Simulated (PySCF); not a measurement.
**AlH2I (SMILES [H][Al]([H])[I]) at SVWN5/STO-3G**

Aim: the energy change on altering one bond length of AlH2I at SVWN5/STO-3G, from 2 runs. 

The results are computed with PySCF 2.14.0.

## 1. The system as given

The species is AlH2I (4 atoms), typed as a singlet with charge 0. SMILES: `[H][Al]([H])[I]`. Geometry: a GFN2-xTB relaxation, a rough one for these elements and not checked as a minimum.

Bond lengths: Al1–I4 2.507 Å, Al1–H2 1.536 Å, Al1–H3 1.536 Å. Angles: H2–Al1–I4 121.9°, H3–Al1–I4 121.9°, H2–Al1–H3 116.2°.

## 2. The energy at SVWN5/STO-3G

The input, input.py:

```python
from pyscf import gto, dft

molecule = gto.M(
    atom=[
    ('Al', (0.113430, 0.189630, 0.001250)),
    ('H', (1.649170, 0.216880, 0.010570)),
    ('H', (-0.589150, 1.555320, -0.022240)),
    ('I', (-1.173450, -1.961840, 0.010420)),
],
    max_memory=1860,
    verbose=3,
    basis='sto-3g',
    spin=0,
)

mf = dft.RKS(molecule)
mf.xc = 'svwn'
mf.conv_tol = 1e-10
mf.grids.level = 5
mf.kernel()
if not mf.converged:
    mf = mf.newton().run(mf.mo_coeff, mf.mo_occ)

energy = mf.e_tot
print(f'total energy: {energy:.8f} hartree')
```

The run is started by

```console
$ OMP_NUM_THREADS=1 python input.py
```

Output:

```text
converged SCF energy = -7086.3581650974
total energy: -7086.35816510 hartree
```

It took 2.2 s on 1 thread of Arm Neoverse V1, shared host; peak memory 0.16 GiB.

## 3. The distorted shape at the same level

The input, input.py:

```python
from pyscf import gto, dft

mol = gto.Mole()
mol.atom = 'Al 0.675498 -0.902931 0.020042; H 2.211238 -0.875681 0.029362; H -0.589150 1.555320 -0.022240; I -0.611382 -3.054401 0.029212'
mol.spin = 0
mol.basis = 'sto-3g'
mol.verbose = 4
mol.max_memory = 1860
mol.build()

mf = dft.RKS(mol)
mf.xc = 'svwn'
mf.conv_tol = 1e-10
mf.grids.level = 5
mf.kernel()
if not mf.converged:
    mf = mf.newton().run(mf.mo_coeff, mf.mo_occ)

etot = mf.e_tot
print(f'total energy: {etot:.8f} hartree')
```

The run is started by

```console
$ OMP_NUM_THREADS=1 python input.py
```

Output:

```text
PySCF version 2.14.0

[INPUT] num. atoms = 4
[INPUT] num. electrons = 68
[INPUT] charge = 0
[INPUT] spin (= nelec alpha-beta = 2S) = 0
[INPUT] symmetry False subgroup None
[INPUT] Mole.unit = angstrom
[INPUT] Symbol           X                Y                Z      unit          X                Y                Z       unit  Magmom
[INPUT]  1 Al     0.675498000000  -0.902931000000   0.020042000000 AA    1.276506217691  -1.706292299380   0.037873890989 Bohr   0.0
[INPUT]  2 H      2.211238000000  -0.875681000000   0.029362000000 AA    4.178634216231  -1.654797262485   0.055486138469 Bohr   0.0
[INPUT]  3 H     -0.589150000000   1.555320000000  -0.022240000000 AA   -1.113332146288   2.939128836059  -0.042027509010 Bohr   0.0
[INPUT]  4 I     -0.611382000000  -3.054401000000   0.029212000000 AA   -1.155344537489  -5.771981364598   0.055202679551 Bohr   0.0

nuclear repulsion = 166.493917435886
number of shells = 18
number of NR pGTOs = 114
number of NR cGTOs = 38
basis = sto-3g
ecp = {}

******** <class 'pyscf.dft.rks.RKS'> ********
method = RKS
initial guess = minao
damping factor = 0
level_shift factor = 0
DIIS = <class 'pyscf.scf.diis.CDIIS'>
diis_start_cycle = 1
diis_space = 8
diis_damp = 0
SCF conv_tol = 1e-10
SCF conv_tol_grad = None
SCF max_cycles = 50
direct_scf = True
direct_scf_tol = 1e-13
XC library pyscf.dft.libxc version 7.0.0
    S. Lehtola, C. Steigemann, M. J.T. Oliveira, and M. A.L. Marques.,  SoftwareX 7, 1–5 (2018)
XC functionals = svwn
    P. A. M. Dirac.,  Math. Proc. Cambridge Philos. Soc. 26, 376 (1930)
    F. Bloch.,  Z. Phys. 57, 545 (1929)
    S. H. Vosko, L. Wilk, and M. Nusair.,  Can. J. Phys. 58, 1200 (1980)
radial grids:
    Treutler-Ahlrichs [JCP 102, 346 (1995); DOI:10.1063/1.469408] (M4) radial grids

becke partition: Becke, JCP 88, 2547 (1988); DOI:10.1063/1.454033
pruning grids: <function nwchem_prune>
grids dens level: 5
symmetrized grids: False
atomic radii adjust function: <function treutler_atomic_radii_adjust>
small_rho_cutoff = 0
Set gradient conv threshold to 1e-05
Initial guess from minao.
tot grids = 136952
init E= -7064.53696919954
  HOMO = -0.296083007444828  LUMO = -0.218317432753757  gap/eV = 2.11611
cycle= 1 E= -7086.0903049248  delta_E= -21.6  |g|= 0.345  |ddm|= 2.18
  HOMO = -0.0725820019493757  LUMO = -0.0357785307460857  gap/eV = 1.00147
cycle= 2 E= -7085.10792092757  delta_E= 0.982  |g|= 1.52  |ddm|= 3.79
  HOMO = -0.0841551059601404  LUMO = 0.00243078340787495  gap/eV = 2.35612
cycle= 3 E= -7086.14262027857  delta_E= -1.03  |g|= 0.264  |ddm|= 2.95
  HOMO = -0.114600412016371  LUMO = -0.00111401186838661  gap/eV = 3.08812
cycle= 4 E= -7086.06967889372  delta_E= 0.0729  |g|=  0.3  |ddm|= 1.61
  HOMO = -0.0756487105647571  LUMO = 0.0127037102576452  gap/eV = 2.40419
cycle= 5 E= -7086.14310704748  delta_E= -0.0734  |g|= 0.236  |ddm|=  1.7
  HOMO = -0.0747389310047849  LUMO = 0.0139100065062767  gap/eV = 2.41226
cycle= 6 E= -7086.13909107762  delta_E= 0.00402  |g|= 0.246  |ddm|= 0.0379
  HOMO = -0.0758404512715612  LUMO = 0.0122109096702184  gap/eV = 2.39600
cycle= 7 E= -7086.14638951773  delta_E= -0.0073  |g|= 0.227  |ddm|= 0.0598
  HOMO = -0.0780625901344317  LUMO = 0.00887005067989483  gap/eV = 2.36556
cycle= 8 E= -7086.15987205339  delta_E= -0.0135  |g|= 0.183  |ddm|= 0.122
  HOMO = -0.0799062476474162  LUMO = 0.00667393976905867  gap/eV = 2.35597
cycle= 9 E= -7086.16889687097  delta_E= -0.00902  |g|= 0.145  |ddm|= 0.104
  HOMO = -0.0823759311654528  LUMO = 0.0043403339578163  gap/eV = 2.35967
cycle= 10 E= -7086.18017951586  delta_E= -0.0113  |g|= 0.0706  |ddm|= 0.194
  HOMO = -0.0853074635577693  LUMO = 0.00257560999732054  gap/eV = 2.39142
cycle= 11 E= -7086.1836164826  delta_E= -0.00344  |g|= 0.00476  |ddm|= 0.194
  HOMO = -0.0850706249586577  LUMO = 0.00268334797052749  gap/eV = 2.38791
cycle= 12 E= -7086.18363167285  delta_E= -1.52e-05  |g|= 0.000994  |ddm|= 0.0149
  HOMO = -0.0851141340036053  LUMO = 0.00266231031676506  gap/eV = 2.38852
cycle= 13 E= -7086.18363236116  delta_E= -6.88e-07  |g|= 4.35e-05  |ddm|= 0.00267
  HOMO = -0.0851121671382866  LUMO = 0.00266325825451125  gap/eV = 2.38849
cycle= 14 E= -7086.18363236248  delta_E= -1.32e-09  |g|= 3.69e-06  |ddm|= 0.000122
  HOMO = -0.0851122972446808  LUMO = 0.00266319068520798  gap/eV = 2.38849
cycle= 15 E= -7086.18363236248  delta_E= -1.82e-12  |g|= 7.67e-07  |ddm|= 7.61e-06
  HOMO = -0.0851125367458587  LUMO = 0.00266307360962326  gap/eV = 2.38850
Extra cycle  E= -7086.18363236247  delta_E= 1.46e-11  |g|= 5.01e-06  |ddm|= 1.48e-05
converged SCF energy = -7086.18363236247
total energy: -7086.18363236 hartree
```

Run time: 3.3 s. Hardware: 1 thread of Arm Neoverse V1, shared host; peak memory 0.16 GiB.

## 4. What came out

At SVWN5/STO-3G:

```
                                                          quantity           value
                                         first shape: total energy  -7086.35817 Eh
                                        first shape: dipole moment          2.55 D
                                          first shape: HOMO energy        -3.42 eV
                                          first shape: LUMO energy         1.83 eV
                                        first shape: HOMO–LUMO gap         5.25 eV
                                     distorted shape: total energy  -7086.18363 Eh
                                    distorted shape: dipole moment          2.15 D
                                      distorted shape: HOMO energy        -2.32 eV
                                      distorted shape: LUMO energy         0.07 eV
                                    distorted shape: HOMO–LUMO gap         2.39 eV
energy change with the Al1–H3 bond stretched from 1.536 to 2.765 Å        4.749 eV
```

**Reading.** One bond (distorted shape) is far stretched, which a spin-restricted single reference describes badly; a broken-symmetry solution may lie lower. With the Al1–H3 bond stretched from 1.536 to 2.765 Å the energy rises by 4.75 eV (110 kcal/mol). The first shape isn't relaxed at this level, so the change isn't measured from a minimum. A restricted reference can't describe the breaking bond well at this length. Mulliken charges (first shape) run from -0.30 on I4 to +0.64 on Al1; they depend strongly on the basis. Relativity is left out although the molecule holds a heavy atom. Mulliken charges (distorted shape) run from -0.28 on I4 to +0.60 on Al1; they depend strongly on the basis.
